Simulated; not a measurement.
# InSe: a line through a two-coordinate scan

Aim: follow the energy of InSe (C2/m, No. 12; 8 atoms in the cell) along one coordinate, amplitude of mode 4 (11 cm⁻¹), with the other held at amplitude of mode 5 (14 cm⁻¹) = −0.509 Å.

Program: an electronic-structure code. Level of theory: DFT PBE, scalar-relativistic, plane waves, PAW. These are calculated values, not measurements.

6 further runs of the same task are left out: 6 set aside as unsound or not needed. Runs told in other sessions of the task aren't counted.

## (1) Starting point

The structure is monoclinic, space group C2/m (No. 12). The conventional cell has a = 11.487 Å, b = 4.125 Å, c = 5.708 Å, α = 90.00°, β = 108.24°, γ = 90.00°. In (site symmetry m) is surrounded by 3 Se at 2.69 to 2.72 Å and 1 In at 2.83 Å. Around Se (site symmetry m) lie 3 In at 2.69 to 2.72 Å.

Coordinates:

```
CELL_PARAMETERS angstrom
5.74189 -2.06238 -0.13064
5.74189 2.06238 -0.13064
-1.66235 0.00000 5.46037
ATOMIC_POSITIONS crystal
In 0.88790 0.88790 0.05330
In 0.11210 0.11210 0.94670
Se 0.66633 0.66633 0.69521
Se 0.33367 0.33367 0.30479
```

This cell was relaxed beforehand with the same method: volume 32.11 Å³/atom, gap on the mesh 1.08 eV.

## (2) The scan

The energy is mapped over two normal modes frozen in (zone-centre modes of the cell shown, which folds in the wave vector (0, 0, 1/2) of the primitive cell).

First coordinate, amplitude of mode 4 (11 cm⁻¹), largest displacement: 11 values from −0.70 Å. Second coordinate, amplitude of mode 5 (14 cm⁻¹), largest displacement: 11 values from −0.509 Å.

Nothing else is relaxed (the cell and all other modes fixed). Energies count from the relaxed high-symmetry cell. Points are written as (first, second).

The modes come from a phonon run on the reference cell, made beforehand.

The patterns, per unit of each coordinate (Å):

```csv
atom,x1,y1,z1,x2,y2,z2
In1,0.000,1.000,0.000,-0.150,0.000,0.989
In2,0.000,-1.000,0.000,0.150,0.000,-0.989
In3,0.000,-1.000,0.000,0.150,0.000,-0.989
In4,0.000,1.000,0.000,-0.150,0.000,0.989
Se5,0.000,-0.966,0.000,0.146,0.000,-0.980
Se6,0.000,0.966,0.000,-0.146,0.000,0.980
Se7,0.000,0.966,0.000,-0.146,0.000,0.980
Se8,0.000,-0.966,0.000,0.146,0.000,-0.980
```

## (3) Point (−0.70 Å, −0.509 Å)

Contents of input.yaml:

```yaml
crystal:
  lattice:
    - [0.0, -4.12475815, 0.0]
    - [-5.7418854069, -2.062379075, 0.1306417556]
    - [-2.4171919175, -2.062379075, -10.7900958884]
  atoms:
    - { symbol: In, position: [1.050882758, 0.7180600244, 0.5195882989] }
    - { symbol: In, position: [0.7249191502, 0.2836395642, 0.9271082961] }
    - { symbol: In, position: [-0.050882758, 0.7819399756, -0.0195882989] }
    - { symbol: In, position: [0.2750808498, 0.2163604358, 0.5728917039] }
    - { symbol: Se, position: [0.5091437305, 0.5471438354, 0.1065728029] }
    - { symbol: Se, position: [0.8235147917, -0.017254663, 0.6982209803] }
    - { symbol: Se, position: [0.4908562695, 0.9528561646, 0.3934271971] }
    - { symbol: Se, position: [0.1764852083, 0.517254663, 0.8017790197] }
basis:
  ecutwfc: 420
kpoints:
  mp_grid: { grid: [8, 8, 8] }
hamiltonian:
  xc: pbe
  pseudopotentials: { kind: paw, paw: { folder: soft_1 } }
scf:
  occupations: { method: gaussian, width: 0.05 }
output:
  forces: true
  stress: true
  eigenvalues: true
  write_density: true
  write_potential: true
  elf: true
  volumetric_format: npy
```

The run is started by

```console
dft run input.yaml --threads 4 --pin off --max-ram 8192MiB --backend cpu --events-out ev --progress --plain --runs-dir out
```

Standard output:

```text
Warning: RAYON_NUM_THREADS=4 ignored (pool sized by the plan → 4); use --threads N
Engine: dft, x86_64-unknown-linux-gnu
Pseudopotentials: kind: paw
Pseudopotential: In, paw, valence charge 13, recommended cutoff 420 eV (normal), <dir>
Pseudopotential: Se, paw, valence charge 16, recommended cutoff 420 eV (normal), <dir>
Functional definition: PBE
  parameter kappa = 0.804
  parameter beta = 0.06672455060314922
  exchange = pbe_x(kappa = kappa, mu = beta*pi^2/3)
  correlation = pbe_c(beta = beta)
Crystal: 8 atoms, lattice volume = 256.854 Å³
Basis set: ecut = 420 eV, 5015 PW (Γ), exchange–correlation on 60×90×160 points (8 copies of the dense FFT grid, shifted against one another)
Bands: 70, of which v1, the nominal top of the filled ones, is band 58 counted from 1 (57 counted from 0)
Symmetry: 2 space group operations
Space group: P-1 (ITA 2), of the structure as read, at distance tolerance 6.4e-5 Å
k-points: 260 of 512
Non-local potential: In, projectors of the file, l = 0: 2, l = 1: 2, l = 2: 2, l = 3: 1
Non-local potential: Se, projectors of the file, l = 0: 2, l = 1: 2, l = 2: 3, l = 3: 1
PAW form: soft (Blöchl's): semilocal exchange-correlation on the pseudo side does not see the compensation charge
PAW one-centre angular grid: In, 590 points (default); XC on 64 Gauss nodes
PAW one-centre angular grid: Se, 590 points (default); XC on 64 Gauss nodes
Initial density: superposition of atomic densities (chi_scale 0.1, normalization cell, long waves kept (reshape's long-wave potential 0.22 eV rms))
Initial wavefunctions: pseudopotential atomic-orbital guess
Functional: x = pbe(κ = 0.804, μ = 0.2195149727645171), c = pbe(β = 0.06672455060314922)
SCF iter   1: F=—  HF=-44273.214410 eV  |F-HF|=—  |Δ(HF+E_count)|=         —  Δρ=3.83e-2  dr2=7.52e0  ethr=3.10e-3  ⟨swp⟩=6.1  Hψ=70171  notcnv=0  defer=23
preconditioner: auto → Resta (q_TF=auto, 2.390 Å⁻¹)  ε∞=3.0  [insulator: Δε(μ)=0.822 eV  Ē_g=14.395 eV  σ=0.050 eV  W_gap=1.00  n_scr=66 (ndim 8)  ℏωp=20.2 eV  f_vac=0.157  D(μ)=0.00/eV (n_scr^D=0)  ε∞_Penn≈3.0]
SCF iter   2: F=—  HF=-44271.312222 eV  |F-HF|=—  |Δ(HF+E_count)|=    1.90e0  Δρ=1.56e-2  dr2=7.16e-1  ethr=3.10e-3  ⟨swp⟩=4.0  Hψ=34204  notcnv=0  defer=1490
SCF iter   3: F=—  HF=-44271.093408 eV  |F-HF|=—  |Δ(HF+E_count)|=   2.19e-1  Δρ=7.23e-3  dr2=2.02e-1  ethr=6.17e-4  ⟨swp⟩=2.8  Hψ=33142  notcnv=0  defer=1492
SCF iter   4: F=—  HF=-44271.061154 eV  |F-HF|=—  |Δ(HF+E_count)|=   3.23e-2  Δρ=2.54e-3  dr2=5.16e-2  ethr=1.74e-4  ⟨swp⟩=3.3  Hψ=29461  notcnv=0  defer=1492
SCF iter   5: F=—  HF=-44271.058157 eV  |F-HF|=—  |Δ(HF+E_count)|=   3.00e-3  Δρ=8.43e-4  dr2=4.14e-3  ethr=4.45e-5  ⟨swp⟩=2.2  Hψ=23627  notcnv=0  defer=1495
SCF iter   6: F=—  HF=-44271.059627 eV  |F-HF|=—  |Δ(HF+E_count)|=   1.47e-3  Δρ=4.09e-4  dr2=6.14e-4  ethr=3.57e-6  ⟨swp⟩=2.0  Hψ=31819  notcnv=0  defer=1495
SCF iter   7: F=—  HF=-44271.060572 eV  |F-HF|=—  |Δ(HF+E_count)|=   9.45e-4  Δρ=1.03e-4  dr2=4.56e-5  ethr=5.29e-7  ⟨swp⟩=2.0  Hψ=31785  notcnv=0  defer=1495
SCF iter   8: F=—  HF=-44271.060625 eV  |F-HF|=—  |Δ(HF+E_count)|=   5.25e-5  Δρ=3.46e-5  dr2=3.97e-6  ethr=3.93e-8  ⟨swp⟩=2.0  Hψ=32320  notcnv=0  defer=1495
SCF iter   9: F=—  HF=-44271.060643 eV  |F-HF|=—  |Δ(HF+E_count)|=   1.82e-5  Δρ=8.71e-6  dr2=2.84e-7  ethr=3.42e-9  ⟨swp⟩=2.2  Hψ=29273  notcnv=0  defer=1495
SCF iter  10: F=-44271.060644 eV  HF=-44271.060644 eV  |F-HF|=9.05e-8  |Δ(HF+E_count)|=   1.14e-6  Δρ=3.90e-6  dr2=5.76e-8  ethr=8.62e-11  ⟨swp⟩=16.3  Hψ=152332  notcnv=0
SCF 1 converged in 10 iterations: F = -44271.060644 eV  dr2 = 5.76e-8
  Residual-converged pass: ⟨swp⟩=1.0  Hψ=19242  notcnv=0  max |occ|·‖R‖ = 7.1e-9 eV (tolerance 1.0e-8 eV)  dr2=5.76e-8  dr2_onsite=4.74e-8  max |Δocc| = 6.4e-43
SCF converged after 10 iterations
Free energy (F): -44271.060644 eV
Harris-Foulkes:  -44271.060644 eV  (|F-HF|=9.05e-8)
Internal energy: -44271.060644 eV  (E = F + TS)
E sigma→0 (E₀):  -44271.060644 eV
Fermi energy:    6.418258 eV
--- Per-component energies (eV) ---
  E_band       = -1958.650591
  E_kinetic    = 1315.697919
  E_local      = -19506.456466  (includes V_loc(G=0)·N_el)
  E_nonlocal   = -108.420935
  E_hartree    = 9459.447509
  E_xc         = -912.231906
  E_vxc        = -718.781445  (∫ρ·V_xc dr)
  E_paw        = -25356.564663  (= ΣΔE_a)
  E_vpaw       = -1859.573377  (= ΣTr[D̂ρ^β])
  E_aug_tail   = -0.000928  (compensation charges beyond the density's cutoff)
  E_ewald      = -9162.531174
  E_smearing   = -0.000000  (= −TS)
  E_closure    = 0.000000  (closes the sum)
  Σ components = -44271.060644   (vs F -44271.060644, Δ=0.00e0)
--- Forces (eV/Å), atoms counted from 1 ---
  atom   1  In     0.16206223     0.14281293     0.61336002
  atom   2  In     0.20516383    -0.01713142    -0.40139880
  atom   3  In    -0.16206223    -0.14281293    -0.61336002
  atom   4  In    -0.20516383     0.01713142     0.40139880
  atom   5  Se     0.00365583    -0.01001697     0.01390676
  atom   6  Se    -1.14354820     0.66207737     0.95451533
  atom   7  Se    -0.00365583     0.01001697    -0.01390676
  atom   8  Se     1.14354820    -0.66207737    -0.95451533
  max |Σ_I F_I| component: 2.22e-16 eV/Å
--- Stress (GPa, compression-positive) ---
        3.075186      -1.039123      -0.975257
       -1.039123       0.997117       1.032127
       -0.975257       1.032127       3.351056
  P = ⅓ Tr σ = 2.4745 GPa (24.745 kbar)
--- Band table (eV; the first three rows and the last of 260) ---
  k-point 0: bands = ["-41.5440", "-41.5367", "-41.5317", "-41.5289", "-41.5159", "-41.5123", "-41.4899", "-41.4896", "-41.4867", "-41.4858", "-41.1315", "-41.1315", "-41.1280", "-41.1280", "-41.1187", "-41.1187", "-41.1067", "-41.1067", "-41.1036", "-41.1036", "-8.7926", "-8.7453", "-8.6201", "-8.6147", "-8.4592", "-8.4572", "-8.4210", "-8.4155", "-8.4001", "-8.3858", "-8.3775", "-8.3743", "-8.3261", "-8.3248", "-8.2965", "-8.2960", "-8.2656", "-8.2655", "-8.1348", "-8.1242", "-7.7793", "-6.7888", "-6.2886", "-5.7899", "-0.2023", "0.3237", "1.2337", "2.2117", "2.2483", "3.3688", "3.4768", "3.6098", "3.9789", "4.2119", "4.5658", "4.6418", "4.7508", "5.7755", "7.1306", "7.7876", "7.9611", "8.5774", "9.2932", "9.3582", "9.8224", "10.1849", "11.1555", "11.4406", "11.7569", "11.7602"]
  k-point 1: bands = ["-41.5440", "-41.5367", "-41.5317", "-41.5289", "-41.5159", "-41.5123", "-41.4899", "-41.4896", "-41.4867", "-41.4858", "-41.1315", "-41.1315", "-41.1280", "-41.1280", "-41.1187", "-41.1187", "-41.1067", "-41.1067", "-41.1036", "-41.1036", "-8.7926", "-8.7454", "-8.6200", "-8.6148", "-8.4592", "-8.4572", "-8.4210", "-8.4155", "-8.4001", "-8.3859", "-8.3775", "-8.3743", "-8.3261", "-8.3248", "-8.2965", "-8.2960", "-8.2656", "-8.2655", "-8.1348", "-8.1243", "-7.7783", "-6.7957", "-6.2777", "-5.7947", "-0.2034", "0.3231", "1.2379", "2.2091", "2.2501", "3.3802", "3.4662", "3.5980", "3.9827", "4.1534", "4.5955", "4.6427", "4.8231", "5.7491", "7.1581", "7.7513", "7.9557", "8.4618", "9.3599", "9.4135", "9.8343", "10.1744", "11.1471", "11.4355", "11.6777", "11.8830"]
  k-point 2: bands = ["-41.5440", "-41.5367", "-41.5317", "-41.5289", "-41.5159", "-41.5123", "-41.4899", "-41.4896", "-41.4867", "-41.4858", "-41.1315", "-41.1315", "-41.1280", "-41.1280", "-41.1187", "-41.1187", "-41.1067", "-41.1067", "-41.1036", "-41.1036", "-8.7924", "-8.7458", "-8.6199", "-8.6148", "-8.4592", "-8.4572", "-8.4209", "-8.4155", "-8.4000", "-8.3859", "-8.3775", "-8.3743", "-8.3261", "-8.3248", "-8.2965", "-8.2960", "-8.2656", "-8.2655", "-8.1347", "-8.1243", "-7.7761", "-6.8116", "-6.2517", "-5.8070", "-0.2061", "0.3214", "1.2485", "2.1897", "2.2691", "3.3982", "3.4399", "3.5746", "3.9905", "4.0748", "4.6147", "4.6450", "5.0006", "5.6833", "7.2224", "7.6734", "7.9366", "8.2442", "9.4065", "9.5905", "9.8671", "10.1509", "11.1140", "11.4281", "11.6529", "12.0109"]
  k-point 259: bands = ["-41.5439", "-41.5367", "-41.5317", "-41.5288", "-41.5159", "-41.5123", "-41.4899", "-41.4895", "-41.4867", "-41.4858", "-41.1314", "-41.1314", "-41.1280", "-41.1280", "-41.1187", "-41.1187", "-41.1067", "-41.1067", "-41.1036", "-41.1036", "-8.8537", "-8.7555", "-8.6660", "-8.6197", "-8.6119", "-8.6009", "-8.4646", "-8.4553", "-8.3966", "-8.3906", "-8.3737", "-8.3695", "-8.3417", "-8.3305", "-8.3218", "-8.3155", "-8.2211", "-8.2202", "-8.0850", "-8.0848", "-6.9736", "-5.9275", "-5.8975", "-5.8255", "-0.5870", "0.2606", "0.4545", "0.6385", "1.6247", "2.8615", "3.0768", "3.1719", "3.7306", "3.8471", "4.1516", "4.4408", "4.6593", "5.0438", "7.5053", "7.8031", "8.0218", "9.1576", "9.2476", "9.7020", "10.0415", "10.4267", "10.7926", "10.9367", "11.2518", "11.9572"]
```

Wall time 44 s (4 threads of Intel Xeon 6975P-C (Granite Rapids), shared host); peak memory 2.8 GiB.

Density in a lattice plane of the grid's cell (edges 6.10 and 11.25 Å, at 0.491 of the third edge), which holds Se.

Values in e/Å³, 12 rows by 6 columns:
```
0.03 0.12 0.72 0.16 0.05 0.03
0.04 0.05 0.26 0.25 0.04 0.02
0.18 0.10 0.11 0.21 0.05 0.04
0.21 0.25 0.06 0.04 0.02 0.03
0.17 1.03 0.15 0.04 0.03 0.04
0.31 0.32 0.13 0.05 0.09 0.29
8.90 0.21 0.02 0.02 0.08 1.23
1.53 0.19 0.01 0.01 0.02 0.37
0.08 0.04 0.04 0.08 0.03 0.03
0.01 0.01 0.18 1.73 0.40 0.02
0.01 0.03 0.18 8.33 1.49 0.09
0.04 0.11 0.27 0.30 0.28 0.08
```
Columns run along the first of these edges and rows up along the second, over one cell in 6 and 12 even steps from the bottom left corner. Atoms in the plane (fractional): Se at (0.55, 0.11), Se at (0.95, 0.39).

ELF in the same plane.

Ten even steps from '0' (0.01) to '9' (0.86):
```
12322222222111
01222222100000
00024455200000
43113787520014
77411478630025
77630135520014
44332000000002
22222210000001
22233332111222
63222332124677
88522221126886
28851000026861
79961000004897
99830000000589
87300378630026
00003899985100
00016997798510
00014883168620
12222588788621
23332236776421
```
Columns run along the first of these edges and rows up along the second, over one cell in 14 and 20 even steps from the bottom left corner. Atoms in the plane (fractional): Se at (0.55, 0.11), Se at (0.95, 0.39).

Both are smooth fields of the valence electrons: close to the nuclei they are not physical.

Maxima of ELF outside the ion cores: 0.86 beside Se, off the lines to its neighbours, 1.0 Å from Se; 0.85 in the shell around Se, 0.9 Å from Se; 0.81 on the Se–In line, 0.9 Å from Se.

Energy on the map's scale: 0.876 eV.

## (4) Grid point (−0.42 Å, −0.509 Å)

Contents of input.yaml:

```yaml
crystal:
  lattice:
    - [0.0, -4.12475815, 0.0]
    - [-5.7418854069, -2.062379075, 0.1306417556]
    - [-2.4171919175, -2.062379075, -10.7900958884]
  atoms:
    - { symbol: In, position: [0.9829999901, 0.7180600244, 0.5195882989] }
    - { symbol: In, position: [0.7928019181, 0.2836395642, 0.9271082961] }
    - { symbol: In, position: [0.0170000099, 0.7819399756, -0.0195882989] }
    - { symbol: In, position: [0.2071980819, 0.2163604358, 0.5728917039] }
    - { symbol: Se, position: [0.5747429106, 0.5471438354, 0.1065728029] }
    - { symbol: Se, position: [0.7579156116, -0.017254663, 0.6982209803] }
    - { symbol: Se, position: [0.4252570894, 0.9528561646, 0.3934271971] }
    - { symbol: Se, position: [0.2420843884, 0.517254663, 0.8017790197] }
basis:
  ecutwfc: 420
kpoints:
  mp_grid: { grid: [8, 8, 8] }
hamiltonian:
  xc: pbe
  pseudopotentials: { kind: paw, paw: { folder: soft_1 } }
scf:
  occupations: { method: gaussian, width: 0.05 }
output:
  forces: true
  stress: true
  eigenvalues: true
```

The run is started by

```console
dft run input.yaml --threads 4 --pin off --max-ram 8192MiB --backend cpu --events-out ev --progress --plain --runs-dir out
```

Standard output (excerpt; [...] marks lines left out):

```text
Warning: RAYON_NUM_THREADS=4 ignored (pool sized by the plan → 4); use --threads N
[...]
Pseudopotentials: kind: paw
Pseudopotential: In, paw, valence charge 13, recommended cutoff 420 eV (normal), <dir>
Pseudopotential: Se, paw, valence charge 16, recommended cutoff 420 eV (normal), <dir>
Functional definition: PBE
[...]
Crystal: 8 atoms, lattice volume = 256.854 Å³
Basis set: ecut = 420 eV, 5015 PW (Γ), exchange–correlation on 60×90×160 points (8 copies of the dense FFT grid, shifted against one another)
Bands: 70, of which v1, the nominal top of the filled ones, is band 58 counted from 1 (57 counted from 0)
Symmetry: 2 space group operations
Space group: P-1 (ITA 2), of the structure as read, at distance tolerance 6.4e-5 Å
k-points: 260 of 512
[...]
SCF iter   1: F=—  HF=-44273.628988 eV  |F-HF|=—  |Δ(HF+E_count)|=         —  Δρ=3.83e-2  dr2=7.52e0  ethr=3.10e-3  ⟨swp⟩=6.2  Hψ=70448  notcnv=0  defer=21
[...]
SCF iter  10: F=-44271.502750 eV  HF=-44271.502750 eV  |F-HF|=4.39e-8  |Δ(HF+E_count)|=   5.50e-7  Δρ=2.60e-6  dr2=2.90e-8  ethr=8.62e-11  ⟨swp⟩=11.6  Hψ=80729  notcnv=0
[...]
SCF converged after 10 iterations
Free energy (F): -44271.502750 eV
[...]
E sigma→0 (E₀):  -44271.502750 eV
Fermi energy:    6.372618 eV
[...]
--- Forces (eV/Å), atoms counted from 1 ---
  atom   1  In     0.10616664     0.09352939     0.31255233
  atom   2  In     0.11114237     0.01292734    -0.26692156
  atom   3  In    -0.10616664    -0.09352939    -0.31255233
  atom   4  In    -0.11114237    -0.01292734     0.26692156
  atom   5  Se     0.00649790    -0.03361254     0.01533355
  atom   6  Se    -0.52909467     0.58758573     0.46102912
  atom   7  Se    -0.00649790     0.03361254    -0.01533355
  atom   8  Se     0.52909467    -0.58758573    -0.46102912
[...]
--- Stress (GPa, compression-positive) ---
        1.734107      -0.920438      -0.427012
       -0.920438       0.952550       0.868846
       -0.427012       0.868846       1.729468
  P = ⅓ Tr σ = 1.4720 GPa (14.720 kbar)
--- Band table (eV; the first three rows and the last of 260) ---
[...]
```

Wall time 34 s (4 threads of Intel Xeon 6975P-C (Granite Rapids), shared host); peak memory 2.8 GiB.

Energy on the map's scale: 0.434 eV.

## (5) Variant: mp_grid.grid [12, 12, 12], mixing.algorithm broyden, mixing.beta 0.7, ecutwfc left out

Changes to input.yaml since step 4:

```diff
@@ -14,6 +14,4 @@
     - { symbol: Se, position: [0.2420843884, 0.517254663, 0.8017790197] }
-basis:
-  ecutwfc: 420
 kpoints:
-  mp_grid: { grid: [8, 8, 8] }
+  mp_grid: { grid: [12, 12, 12] }
 hamiltonian:
@@ -23,5 +21,6 @@
   occupations: { method: gaussian, width: 0.05 }
+  mixing: { algorithm: broyden, beta: 0.7 }
 output:
   forces: true
+  eigenvalues: true
   stress: true
-  eigenvalues: true
```

The run is started by

```console
dft run input.yaml --threads 4 --pin off --max-ram 8192MiB --backend cpu --events-out ev --progress --plain --runs-dir out
```

Standard output (excerpt; [...] marks lines left out):

```text
Warning: RAYON_NUM_THREADS=4 ignored (pool sized by the plan → 4); use --threads N
[...]
Pseudopotentials: kind: paw
Pseudopotential: In, paw, valence charge 13, recommended cutoff 420 eV (normal), <dir>
Pseudopotential: Se, paw, valence charge 16, recommended cutoff 420 eV (normal), <dir>
Functional definition: PBE
[...]
Crystal: 8 atoms, lattice volume = 256.854 Å³
Basis set: ecut = 420 eV, 5015 PW (Γ), exchange–correlation on 60×90×160 points (8 copies of the dense FFT grid, shifted against one another)
Bands: 70, of which v1, the nominal top of the filled ones, is band 58 counted from 1 (57 counted from 0)
Symmetry: 2 space group operations
Space group: P-1 (ITA 2), of the structure as read, at distance tolerance 6.4e-5 Å
k-points: 868 of 1728
[...]
SCF iter   1: F=—  HF=-44273.629347 eV  |F-HF|=—  |Δ(HF+E_count)|=         —  Δρ=3.83e-2  dr2=7.53e0  ethr=3.10e-3  ⟨swp⟩=6.1  Hψ=234991  notcnv=0  defer=78
[...]
Free energy (F): -44271.502988 eV
[...]
E sigma→0 (E₀):  -44271.502988 eV
Fermi energy:    6.378259 eV
[...]
--- Forces (eV/Å), atoms counted from 1 ---
  atom   1  In     0.10630768     0.09352427     0.31258707
  atom   2  In     0.11121907     0.01278759    -0.26693409
  atom   3  In    -0.10630768    -0.09352427    -0.31258707
  atom   4  In    -0.11121907    -0.01278759     0.26693409
  atom   5  Se     0.00644762    -0.03363304     0.01516937
  atom   6  Se    -0.52903317     0.58764916     0.46069776
  atom   7  Se    -0.00644762     0.03363304    -0.01516937
  atom   8  Se     0.52903317    -0.58764916    -0.46069776
[...]
--- Stress (GPa, compression-positive) ---
        1.733873      -0.920561      -0.426501
       -0.920561       0.950212       0.869304
       -0.426500       0.869304       1.730538
  P = ⅓ Tr σ = 1.4715 GPa (14.715 kbar)
--- Band table (eV; the first three rows and the last of 868) ---
[...]
```

It took 1.9 min on 4 threads of Intel Xeon 6975P-C (Granite Rapids), shared host; peak memory 7.2 GiB.

```csv
run,ending,energy change,pressure (GPa),gap (eV),force (eV/Å),cycles,time
step 4,converged,0,1.5,1.07,0.92,10,34 s
variant,converged,0.0 meV/atom,1.5,1.08,0.92,10,1.9 min
```

Changing the k-point mesh and mixing hardly moves the energy: 0.0 meV/atom. Cost: 1.9 min against 34 s.

[end of part 1 of 2]
